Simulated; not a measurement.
# BeMoC4: a trial structure relaxed, part 2 of 2

Aim: relax a trial structure of BeMoC4 and see where it ends.

DFT PBE, scalar-relativistic, plane waves, PAW.

## (4) Spin check on a coarse mesh

File input.yaml:

```yaml
crystal:
  lattice:
    - [3.6010385188, 0.0, 0.0]
    - [0.0, 3.6010385188, 0.0]
    - [0.0, 0.0, 4.1106334663]
  atoms:
    - { symbol: Be, position: [0.5, 0.5, 0.5] }
    - { symbol: Mo, position: [0.0, 0.0, 0.0], spin: 1.0 }
    - { symbol: C, position: [0.5, 0.0, 0.664094611] }
    - { symbol: C, position: [0.0, 0.5, 0.335905389] }
    - { symbol: C, position: [0.5, 0.0, 0.335905389] }
    - { symbol: C, position: [0.0, 0.5, 0.664094611] }
basis:
  ecutwfc: 420
kpoints:
  mp_grid: { grid: [6, 6, 4] }
hamiltonian:
  xc: pbe
scf:
  occupations: { method: gaussian, width: 0.1 }
  lower_state_search: "off"
output:
  forces: true
  stress: true
  eigenvalues: true
  populations: true
magnetization:
  spin_polarized: true
```

Run with:

```console
$ dft run input.yaml --threads 1 --pin off --max-ram 2560MiB --backend cpu --events-out ev --progress --plain --runs-dir out
```

Standard output, cut to the lines that bear on the results:

```text
[...]
SCF converged after 19 iterations
Magnetization: 0.0612 μB (16.0306 up, 15.9694 down)
Absolute magnetization: 0.0903 μB (∫|ρ↑−ρ↓|, with the PAW one-centre terms)
Spin contamination: 0.0032 ħ² per cell (⟨S²⟩ above its minimum at these occupations)
Per-site moments (μB) at R_I (Å): [(-4.4650277140132696e-5, 0.793123276814277), (0.0509115930089842, 0.9359691242080458), (-0.0015051555469348156, 0.5564895596832662), (-0.0015051555469347906, 0.5564895596832662), (-0.0015051555469348338, 0.5564895596832662), (-0.0015051555469347718, [...]
Free energy (F): -6046.069725 eV
[...]
E sigma→0 (E₀):  -6046.065314 eV
Entropy (-TS):   -0.008821 eV (-1.470 meV/atom)
Fermi energy:    12.133002 eV
[...]
--- Forces (eV/Å), atoms counted from 1 ---
  atom   1  Be     0.00000000    -0.00000000    -0.00000000
  atom   2  Mo    -0.00000000     0.00000000     0.00000000
  atom   3  C     -0.00000000     0.00000000     0.00772525
  atom   4  C     -0.00000000     0.00000000    -0.00772525
  atom   5  C      0.00000000     0.00000000    -0.00772525
  atom   6  C      0.00000000     0.00000000     0.00772525
[...]
--- Stress (GPa, compression-positive) ---
        0.066040      -0.000000      -0.000000
       -0.000000       0.066040       0.000000
       -0.000000       0.000000      -0.242702
  P = ⅓ Tr σ = -0.0369 GPa (-0.369 kbar)
--- Band table (eV; the first three rows and the last of 60) ---
[... band rows left out ...]
[...]
--- Löwdin populations: 6 sites ---
  site symbol       q [e]    m [muB]
     0     Be      0.3397     0.0002
     1     Mo     13.1410     0.0787
     2      C      4.5529    -0.0044
     3      C      4.5529    -0.0044
     4      C      4.5529    -0.0044
     5      C      4.5529    -0.0044
  spilling = 0.009609 (of n_electrons = 32.000000)
```

It took 5.4 s on 1 thread of Intel Xeon 6975P-C (Granite Rapids), shared host; peak memory 0.41 GiB.

Site by site:

```tsv
atom	moment in the atom's sphere (μB)	Löwdin electrons
Be1	0.00	0.34
Mo2	0.05	13.14
C3	0.00	4.55
C4	0.00	4.55
C5	0.00	4.55
C6	0.00	4.55
```

The Löwdin counts miss 0.31 of the 32 electrons, which the atomic orbitals do not span, so they are no charges.

The same cell is solved with trial moments on Mo. The largest site moment that stays is 0.05 μB and the cell's total 0.06 μB. The workflow keeps spin only above 0.25 μB on a site, so the next run goes without spin.

## (5) Final relaxation

The end of the coarse run is made exact in the group found at a tolerance of 0.06 Å and reduced to its primitive cell.

File input.yaml:

```yaml
crystal:
  lattice:
    - [3.6010385188, 0.0, 0.0]
    - [0.0, 3.6010385188, 0.0]
    - [0.0, 0.0, 4.1106334663]
  atoms:
    - { symbol: Be, position: [0.5, 0.5, 0.5] }
    - { symbol: Mo, position: [0.0, 0.0, 0.0] }
    - { symbol: C, position: [0.5, 0.0, 0.664094611] }
    - { symbol: C, position: [0.0, 0.5, 0.335905389] }
    - { symbol: C, position: [0.5, 0.0, 0.335905389] }
    - { symbol: C, position: [0.0, 0.5, 0.664094611] }
basis:
  ecutwfc: 420
kpoints:
  mp_grid: { grid: [10, 10, 10] }
hamiltonian:
  xc: pbe
scf:
  occupations: { method: gaussian, width: 0.1 }
output:
  forces: true
  stress: true
  eigenvalues: true
relax:
  adjacent_minimum: "off"
  f_tol: 0.01
  max_steps: 80
  cell: { stress_tol: 0.05 }
```

Run with:

```console
$ dft run input.yaml --threads 1 --pin off --max-ram 2560MiB --backend cpu --events-out ev --progress --plain --runs-dir out
```

Standard output:

```text
Warning: RAYON_NUM_THREADS=1 ignored (pool sized by the plan → 1); use --threads N
[... 10 set-up lines as earlier in the session ...]
Crystal: 6 atoms, lattice volume = 53.305 Å³
Basis set: ecut = 420 eV, 1029 PW (Γ), exchange–correlation on 50×50×60 points (8 copies of the dense FFT grid, shifted against one another)
Bands: 22, of which v1, the nominal top of the filled ones, is band 16 counted from 1 (15 counted from 0)
[... 1 set-up line as earlier in the session ...]
Space group: P4/mmm (ITA 123), of the structure as read, at distance tolerance 3.8e-5 Å
k-points: 126 of 1000
[... 10 set-up lines as earlier in the session ...]
SCF iter   1: F=—  HF=-6046.093581 eV  |F-HF|=—  |Δ(HF+E_count)|=         —  Δρ=1.20e-2  dr2=1.15e-1  ethr=1.77e-3  ⟨swp⟩=5.8  Hψ=13748  notcnv=0
preconditioner: auto → Kerker (q_TF=auto, 2.506 Å⁻¹)  [metal: Δε(μ)=0.003 eV  Ē_g=9.200 eV  σ=0.100 eV  W_gap=0.02  n_scr=18 (ndim 8)  ℏωp=24.9 eV  f_vac=0.003  D(μ)=1.89/eV (n_scr^D=18)]
SCF iter   2: F=—  HF=-6046.088464 eV  |F-HF|=—  |Δ(HF+E_count)|=   5.12e-3  Δρ=7.30e-3  dr2=4.64e-2  ethr=3.59e-4  ⟨swp⟩=1.0  Hψ=3784  notcnv=0
SCF iter   3: F=—  HF=-6046.084713 eV  |F-HF|=—  |Δ(HF+E_count)|=   3.75e-3  Δρ=1.15e-3  dr2=4.47e-4  ethr=1.45e-4  ⟨swp⟩=2.4  Hψ=3947  notcnv=0
SCF iter   4: F=—  HF=-6046.084759 eV  |F-HF|=—  |Δ(HF+E_count)|=   4.64e-5  Δρ=2.91e-4  dr2=6.32e-5  ethr=1.40e-6  ⟨swp⟩=2.5  Hψ=4225  notcnv=0
SCF iter   5: F=—  HF=-6046.084738 eV  |F-HF|=—  |Δ(HF+E_count)|=   2.12e-5  Δρ=1.13e-4  dr2=1.21e-5  ethr=1.97e-7  ⟨swp⟩=1.6  Hψ=2882  notcnv=0
SCF iter   6: F=—  HF=-6046.084740 eV  |F-HF|=—  |Δ(HF+E_count)|=   2.20e-6  Δρ=2.15e-5  dr2=3.23e-7  ethr=3.80e-8  ⟨swp⟩=2.3  Hψ=3609  notcnv=0
SCF iter   7: F=-6046.084740 eV  HF=-6046.084740 eV  |F-HF|=4.84e-9  |Δ(HF+E_count)|=   2.42e-7  Δρ=3.47e-6  dr2=9.50e-9  ethr=3.13e-10  ⟨swp⟩=8.6  Hψ=12200  notcnv=0
SCF 1 converged in 7 iterations: F = -6046.084740 eV  dr2 = 9.50e-9
relax step   1: F+E_penalty+E_count = -6046.08474036 eV  Δ(F+E_penalty+E_count) = +0.000e0 eV  max|allowed force component| = 2.150e-1 eV/Å  Δτ_max = 0.0000 Å  P = -0.159 GPa  Ω = 53.305 Å³  (7 SCF iters, dr2 threshold 1.00e-7 eV, accepted)
Crystal: 6 atoms, lattice volume = 53.358 Å³
[... 2 set-up lines as earlier in the session ...]
iter 1 solved again at ethr=8.20e-7 eV; its pass at ethr=3.10e-3 eV (dr2=2.62e-4 eV) is discarded
SCF iter   1: F=—  HF=-6046.086055 eV  |F-HF|=—  |Δ(HF+E_count)|=         —  Δρ=8.06e-4  dr2=3.11e-4  ethr=8.20e-7  ⟨swp⟩=2.7  Hψ=15563  notcnv=0
preconditioner: auto → Kerker (q_TF=auto, 2.505 Å⁻¹)  [metal: Δε(μ)=0.009 eV  Ē_g=9.147 eV  σ=0.100 eV  W_gap=0.05  n_scr=18 (ndim 8)  ℏωp=24.9 eV  f_vac=0.000  D(μ)=2.04/eV (n_scr^D=18)]
SCF iter   2: F=—  HF=-6046.085949 eV  |F-HF|=—  |Δ(HF+E_count)|=   1.05e-4  Δρ=4.45e-4  dr2=1.04e-4  ethr=8.20e-7  ⟨swp⟩=1.9  Hψ=4012  notcnv=0
SCF iter   3: F=—  HF=-6046.085915 eV  |F-HF|=—  |Δ(HF+E_count)|=   3.46e-5  Δρ=4.07e-5  dr2=9.58e-7  ethr=3.26e-7  ⟨swp⟩=2.0  Hψ=4172  notcnv=0
iter 4 did not close the SCF: its close was put off for the readings that it lacked (scf_convergence_deferred on its scf_iter line)
SCF iter   4: F=-6046.085915 eV  HF=-6046.085915 eV  |F-HF|=8.20e-9  |Δ(HF+E_count)|=   2.97e-8  Δρ=1.07e-5  dr2=8.08e-8  ethr=3.00e-9  ⟨swp⟩=2.4  Hψ=3905  notcnv=0
iter 5 did not close the SCF: its close was put off for the readings that it lacked (scf_convergence_deferred on its scf_iter line)
SCF iter   5: F=-6046.085915 eV  HF=-6046.085915 eV  |F-HF|=2.26e-10  |Δ(HF+E_count)|=   3.46e-9  Δρ=2.54e-6  dr2=5.10e-9  ethr=2.53e-10  ⟨swp⟩=2.5  Hψ=4216  notcnv=0
SCF iter   6: F=-6046.085915 eV  HF=-6046.085915 eV  |F-HF|=9.09e-12  |Δ(HF+E_count)|=   1.28e-9  Δρ=6.15e-7  dr2=3.38e-10  ethr=1.59e-11  ⟨swp⟩=1.1  Hψ=7583  notcnv=0
the search or the solves at the SCF's close seem to have found levels that the self-consistency loop had missed (the run counts 1). By its estimate they hold under 1e-12 electrons; where the run keeps them, the occupations were computed again with them
SCF 2 converged in 6 iterations: F = -6046.085915 eV  dr2 = 3.38e-10
relax step   2: F+E_penalty+E_count = -6046.08591483 eV  Δ(F+E_penalty+E_count) = -1.174e-3 eV  max|allowed force component| = 1.233e-1 eV/Å  Δτ_max = 0.0004 Å  P = -0.001 GPa  Ω = 53.358 Å³  energy of the carried Pulay correction = -1.189e-4 eV  (6 SCF iters, dr2 threshold 6.00e-7 eV, accepted)
Crystal: 6 atoms, lattice volume = 53.555 Å³
iter 1 solved again at ethr=1.62e-6 eV; its pass at ethr=3.10e-3 eV (dr2=5.18e-4 eV) is discarded
SCF iter   1: F=—  HF=-6046.085909 eV  |F-HF|=—  |Δ(HF+E_count)|=         —  Δρ=1.08e-3  dr2=4.95e-4  ethr=1.62e-6  ⟨swp⟩=2.0  Hψ=15101  notcnv=0
preconditioner: auto → Kerker (q_TF=auto, 2.504 Å⁻¹)  [metal: Δε(μ)=0.007 eV  Ē_g=9.131 eV  σ=0.100 eV  W_gap=0.04  n_scr=18 (ndim 8)  ℏωp=24.9 eV  f_vac=0.000  D(μ)=2.08/eV (n_scr^D=18)]
SCF iter   2: F=—  HF=-6046.085787 eV  |F-HF|=—  |Δ(HF+E_count)|=   1.22e-4  Δρ=5.54e-4  dr2=1.35e-4  ethr=1.55e-6  ⟨swp⟩=1.0  Hψ=2772  notcnv=0
SCF iter   3: F=—  HF=-6046.085756 eV  |F-HF|=—  |Δ(HF+E_count)|=   3.05e-5  Δρ=6.16e-5  dr2=2.31e-6  ethr=4.20e-7  ⟨swp⟩=2.0  Hψ=4135  notcnv=0
iter 4 did not close the SCF: its close was put off for the readings that it lacked (scf_convergence_deferred on its scf_iter line)
SCF iter   4: F=-6046.085756 eV  HF=-6046.085756 eV  |F-HF|=2.04e-8  |Δ(HF+E_count)|=   2.87e-7  Δρ=2.09e-5  dr2=3.97e-7  ethr=7.23e-9  ⟨swp⟩=2.5  Hψ=4344  notcnv=0
iter 5 did not close the SCF: its close was put off for the readings that it lacked (scf_convergence_deferred on its scf_iter line)
SCF iter   5: F=-6046.085756 eV  HF=-6046.085756 eV  |F-HF|=5.65e-9  |Δ(HF+E_count)|=   1.03e-7  Δρ=5.63e-6  dr2=2.10e-8  ethr=1.24e-9  ⟨swp⟩=2.1  Hψ=3910  notcnv=0
SCF iter   6: F=-6046.085756 eV  HF=-6046.085756 eV  |F-HF|=1.27e-11  |Δ(HF+E_count)|=   1.11e-8  Δρ=2.01e-6  dr2=3.41e-9  ethr=6.55e-11  ⟨swp⟩=2.0  Hψ=8482  notcnv=0
the search or the solves at the SCF's close seem to have found levels that the self-consistency loop had missed (the run counts 1). By its estimate they hold under 1e-12 electrons; where the run keeps them, the occupations were computed again with them
SCF 3 converged in 6 iterations: F = -6046.085756 eV  dr2 = 3.41e-9
relax step   3: F+E_penalty+E_count = -6046.08575642 eV  Δ(F+E_penalty+E_count) = +1.584e-4 eV  max|allowed force component| = 2.217e-2 eV/Å  Δτ_max = 0.0029 Å  P = -0.392 GPa  Ω = 53.555 Å³  energy of the carried Pulay correction = -5.593e-4 eV  (6 SCF iters, dr2 threshold 6.00e-7 eV, accepted)
[... 12 lines left out ...]
relax step   4: F+E_penalty+E_count = -6046.08619513 eV  Δ(F+E_penalty+E_count) = -4.387e-4 eV  max|allowed force component| = 2.888e-3 eV/Å  Δτ_max = 0.0010 Å  P = -0.028 GPa  Ω = 53.449 Å³  energy of the carried Pulay correction = -3.218e-4 eV  (6 SCF iters, dr2 threshold 6.00e-7 eV, accepted)
[... 12 lines left out ...]
relax step   5: F+E_penalty+E_count = -6046.08655925 eV  Δ(F+E_penalty+E_count) = -3.641e-4 eV  max|allowed force component| = 3.017e-3 eV/Å  Δτ_max = 0.0000 Å  P = -0.019 GPa  Ω = 53.449 Å³  stress off target by 6.92e-2 GPa  SCF on the basis re-selected at this cell (its energy is not comparable with the rows above)  (6 SCF iters)
[... 14 lines left out ...]
relax step   6: F+E_penalty+E_count = -6046.08656119 eV  Δ(F+E_penalty+E_count) = -1.944e-6 eV  max|allowed force component| = 1.607e-4 eV/Å  Δτ_max = 0.0000 Å  P = -0.001 GPa  Ω = 53.447 Å³  energy of the carried Pulay correction = +7.821e-7 eV  (6 SCF iters, dr2 threshold 1.20e-8 eV, accepted)
iter 1 solved again at ethr=9.29e-7 eV; its pass at ethr=3.10e-3 eV (dr2=2.97e-4 eV) is discarded
SCF iter   1: F=—  HF=-6046.086594 eV  |F-HF|=—  |Δ(HF+E_count)|=         —  Δρ=6.89e-6  dr2=2.16e-8  ethr=9.29e-7  ⟨swp⟩=3.0  Hψ=20263  notcnv=0
eigensolver tolerance schedule: the retry pair's looser diagonalisation over-reported the residual by 13761.39 of it (diagonalisation noise at an unbounded share of the residual, at the tolerance the schedule requests for it); recorded, not acted on — ethr = c·dr2/N_el stays at c = 1.0e-1
SCF iter   2: F=—  HF=-6046.086560 eV  |F-HF|=—  |Δ(HF+E_count)|=   3.41e-5  Δρ=2.79e-6  dr2=2.94e-9  ethr=6.75e-11  ⟨swp⟩=3.7  Hψ=6590  notcnv=0
SCF iter   3: F=—  HF=-6046.086560 eV  |F-HF|=—  |Δ(HF+E_count)|=  1.24e-10  Δρ=1.96e-6  dr2=1.54e-9  ethr=9.20e-12  ⟨swp⟩=1.2  Hψ=2801  notcnv=0
SCF iter   4: F=—  HF=-6046.086560 eV  |F-HF|=—  |Δ(HF+E_count)|=  6.09e-11  Δρ=9.58e-7  dr2=4.19e-10  ethr=4.82e-12  ⟨swp⟩=2.0  Hψ=3622  notcnv=0
SCF iter   5: F=—  HF=-6046.086560 eV  |F-HF|=—  |Δ(HF+E_count)|=  5.46e-12  Δρ=6.94e-7  dr2=2.28e-10  ethr=1.31e-12  ⟨swp⟩=1.0  Hψ=2773  notcnv=0
SCF iter   6: F=—  HF=-6046.086560 eV  |F-HF|=—  |Δ(HF+E_count)|=  1.09e-11  Δρ=4.80e-7  dr2=1.08e-10  ethr=1.00e-12  ⟨swp⟩=1.0  Hψ=2772  notcnv=0
iter 7 did not close the SCF: its close was put off for the readings that it lacked (scf_convergence_deferred on its scf_iter line)
SCF iter   7: F=-6046.086560 eV  HF=-6046.086560 eV  |F-HF|=1.09e-11  |Δ(HF+E_count)|=  5.46e-12  Δρ=2.85e-7  dr2=3.78e-11  ethr=1.00e-12  ⟨swp⟩=1.0  Hψ=2772  notcnv=0
iter 8 did not close the SCF: its close was put off for the readings that it lacked (scf_convergence_deferred on its scf_iter line)
SCF iter   8: F=-6046.086560 eV  HF=-6046.086560 eV  |F-HF|=5.46e-12  |Δ(HF+E_count)|=  3.64e-12  Δρ=1.65e-7  dr2=1.26e-11  ethr=1.00e-12  ⟨swp⟩=1.0  Hψ=2772  notcnv=0
iter 9 did not close the SCF: its close was put off for the readings that it lacked (scf_convergence_deferred on its scf_iter line)
SCF iter   9: F=-6046.086560 eV  HF=-6046.086560 eV  |F-HF|=0.00e0  |Δ(HF+E_count)|=  5.46e-12  Δρ=9.44e-8  dr2=4.10e-12  ethr=1.00e-12  ⟨swp⟩=1.0  Hψ=2772  notcnv=0
iter 10 did not close the SCF: its close was put off for the readings that it lacked (scf_convergence_deferred on its scf_iter line)
SCF iter  10: F=-6046.086560 eV  HF=-6046.086560 eV  |F-HF|=2.73e-12  |Δ(HF+E_count)|=  1.82e-12  Δρ=7.03e-9  dr2=7.47e-15  ethr=1.00e-12  ⟨swp⟩=1.0  Hψ=2772  notcnv=0
SCF iter  11: F=-6046.086560 eV  HF=-6046.086560 eV  |F-HF|=0.00e0  |Δ(HF+E_count)|=  1.82e-12  Δρ=2.43e-9  dr2=1.09e-15  ethr=1.00e-12  ⟨swp⟩=2.0  Hψ=6639  notcnv=0
SCF 7 converged in 11 iterations: F = -6046.086560 eV  dr2 = 1.09e-15
relax step   7: F+E_penalty+E_count = -6046.08655956 eV  Δ(F+E_penalty+E_count) = +1.635e-6 eV  max|allowed force component| = 1.508e-4 eV/Å  Δτ_max = 0.0000 Å  P = -0.001 GPa  Ω = 53.447 Å³  stress off target by 1.74e-3 GPa  SCF on the basis re-selected at this cell (its energy is not comparable with the rows above)  (11 SCF iters)
basis re-selected at this cell: Δ(F+E_penalty+E_count) = +1.635e-6 eV, ΔP = -0.000 GPa vs the last step (what re-selecting the basis moved, of the pressure what is left beyond the Pulay correction that the steps carried, after the strain that the cell walked since its last selection, with what the two solves' SCF thresholds leave and, on support functions, any second-order correction that the steps lacked; it is no measure of the basis error at this ecutwfc). This SCF's stress stands 1.74e-3 GPa from its target on what of the cell is left free (relax.cell.stress_tol is 5.00e-2 GPa) and its largest allowed force component is 1.51e-4 eV/Å (relax.f_tol is 1.00e-2 eV/Å): within both
SCF converged after 11 iterations
Free energy (F): -6046.086560 eV
Harris-Foulkes:  -6046.086560 eV  (|F-HF|=0.00e0)
Internal energy: -6046.076202 eV  (E = F + TS)
E sigma→0 (E₀):  -6046.081381 eV
Entropy (-TS):   -0.010357 eV (-1.726 meV/atom)
Fermi energy:    12.146144 eV
--- Per-component energies (eV) ---
  E_band       = -96.960761
  E_kinetic    = 813.687636
  E_local      = -1457.115805  (includes V_loc(G=0)·N_el)
  E_nonlocal   = 255.853413
  E_hartree    = 472.404491
  E_xc         = -393.533382
  E_vxc        = -485.426430  (∫ρ·V_xc dr)
  E_paw        = -3655.335720  (= ΣΔE_a)
  E_vpaw       = -168.768650  (= ΣTr[D̂ρ^β])
  E_aug_tail   = 0.000092  (compensation charges beyond the density's cutoff)
  E_ewald      = -2082.036927
  E_smearing   = -0.010357  (= −TS)
  E_closure    = 0.000000  (closes the sum)
  Σ components = -6046.086560   (vs F -6046.086560, Δ=0.00e0)
--- Forces (eV/Å), atoms counted from 1 ---
  atom   1  Be     0.00000000     0.00000000     0.00000000
  atom   2  Mo    -0.00000000    -0.00000000     0.00000000
  atom   3  C     -0.00000000    -0.00000000    -0.00015085
  atom   4  C     -0.00000000    -0.00000000     0.00015085
  atom   5  C      0.00000000     0.00000000     0.00015085
  atom   6  C      0.00000000     0.00000000    -0.00015085
  max |Σ_I F_I| component: 5.92e-31 eV/Å
--- Stress (GPa, compression-positive) ---
       -0.000220      -0.000000      -0.000000
       -0.000000      -0.000220       0.000000
       -0.000000       0.000000      -0.001743
  P = ⅓ Tr σ = -0.0007 GPa (-0.007 kbar)
--- Band table (eV; the first three rows and the last of 126) ---
  k-point 0: bands = ["-49.4039", "-23.4631", "-23.4265", "-23.4265", "-4.8524", "-0.8265", "4.3897", "5.1375", "5.3442", "5.3442", "6.4504", "8.9255", "9.1020", "9.1020", "11.2650", "11.2650", "11.4284", "12.1876", "16.3650", "16.3650", "17.3918", "17.7882"]
  k-point 1: bands = ["-49.4038", "-23.4649", "-23.4263", "-23.4263", "-4.8149", "-0.8086", "3.6844", "5.2777", "5.2777", "5.9194", "6.2025", "9.1845", "9.1845", "9.2576", "11.3769", "11.3769", "11.4632", "12.1954", "16.2175", "16.2175", "17.3610", "17.6864"]
  k-point 2: bands = ["-49.4037", "-23.4695", "-23.4258", "-23.4258", "-4.7130", "-0.7607", "2.8257", "5.1163", "5.1163", "5.7121", "7.0054", "9.3909", "9.3909", "9.9883", "11.5315", "11.6760", "11.6760", "12.2161", "15.8926", "15.8926", "17.2852", "17.3943"]
  k-point 125: bands = ["-49.3965", "-23.4945", "-23.4945", "-23.4605", "-2.8690", "-2.8690", "3.7448", "5.0869", "5.0869", "5.4886", "6.9651", "8.1858", "8.1858", "9.7068", "11.5701", "12.2366", "12.8028", "13.2704", "14.3489", "16.7596", "16.7596", "18.6102"]
--- Relaxed structure (5 steps of the walk, 5 accepted, 2 SCFs on fresh bases) ---
  F+E_penalty+E_count = -6046.08655956 eV   max|allowed force component| = 1.508e-4 eV/Å   (the final SCF, on the basis selected at the relaxed cell)
  cell:  # Å, volume = 53.4474 Å³
    - [3.608231633029383, -1.15175517967399e-34, -3.2249145030871715e-34]
    - [-2.073159323413182e-34, 3.608231633029383, 7.831935221783132e-34]
    - [-3.155385333537592e-34, 8.940258445023179e-34, 4.1052316533546]
  atoms:
    - { symbol: Be, position: [0.5, 0.5, 0.5] }
    - { symbol: Mo, position: [-8.651754795607135e-35, 1.0646036940363742e-35, -1.0921126043593979e-20] }
    - { symbol: C, position: [0.5, -2.3041749616633563e-35, 0.6635337427843808] }
    - { symbol: C, position: [1.631637910140458e-34, 0.5, 0.3364662572156194] }
    - { symbol: C, position: [0.5, -2.6384413709110813e-35, 0.3364662572156194] }
    - { symbol: C, position: [-1.4436130549386126e-34, 0.5, 0.6635337427843808] }
```

Run time: 34 s. Hardware: 1 thread of Intel Xeon 6975P-C (Granite Rapids), shared host; peak memory 0.48 GiB.

Step by step:

```csv
step,E - E(step 1) (eV/cell),largest force component (eV/Å),pressure (GPa),volume (Å³)
1,0.0000,0.2150,-0.16,53.30
2,-0.0012,0.1233,0.00,53.36
3,-0.0010,0.0222,-0.39,53.56
4,-0.0015,0.0029,-0.03,53.45
5,-0.0018,0.0030,-0.02,53.45
6,-0.0018,0.0002,0.00,53.45
7,-0.0018,0.0002,0.00,53.45
```

Step 1 is the start. Steps 5, 7 each repeat the geometry before them on a plane-wave basis chosen anew, so the energy can jump there without any move.

|  | before | after | change |
| --- | --- | --- | --- |
| a (Å) | 3.601 | 3.608 | +0.2 % |
| b (Å) | 3.601 | 3.608 | +0.2 % |
| c (Å) | 4.111 | 4.105 | -0.1 % |
| volume (Å³/atom) | 8.88 | 8.91 | +0.3 % |
| shortest distance (Å) | 1.349 | 1.343 | -0.5 % |
| space group (0.01 Å) | P4/mmm | P4/mmm | same |

The run keeps the 16 symmetry operations of the start, so it could not have lowered the symmetry.

## (6) Results

The summary covers parts 1 to 2. Changes of volume or cell count from the first structure of part 1.

| quantity | value |
| --- | --- |
| symmetry at the end (tolerance 0.05 Å) | space group P4/mmm (No. 123) |
| conventional cell | a = 3.608 Å, b = 3.608 Å, c = 4.105 Å, α = 90.00°, β = 90.00°, γ = 90.00° |
| volume | 8.91 Å³/atom |
| energy over the elements | +1.08 eV/atom |
| gap on the mesh | none (metal) |

In words: The space group P4/mmm (No. 123) is kept, and the volume per atom shrinks by 13.7 % from the first guess. With a positive formation energy it can't be a ground state. No finished test with a distortion of lower symmetry is shown, so the end may be a saddle point. Other magnetic orders were not searched.
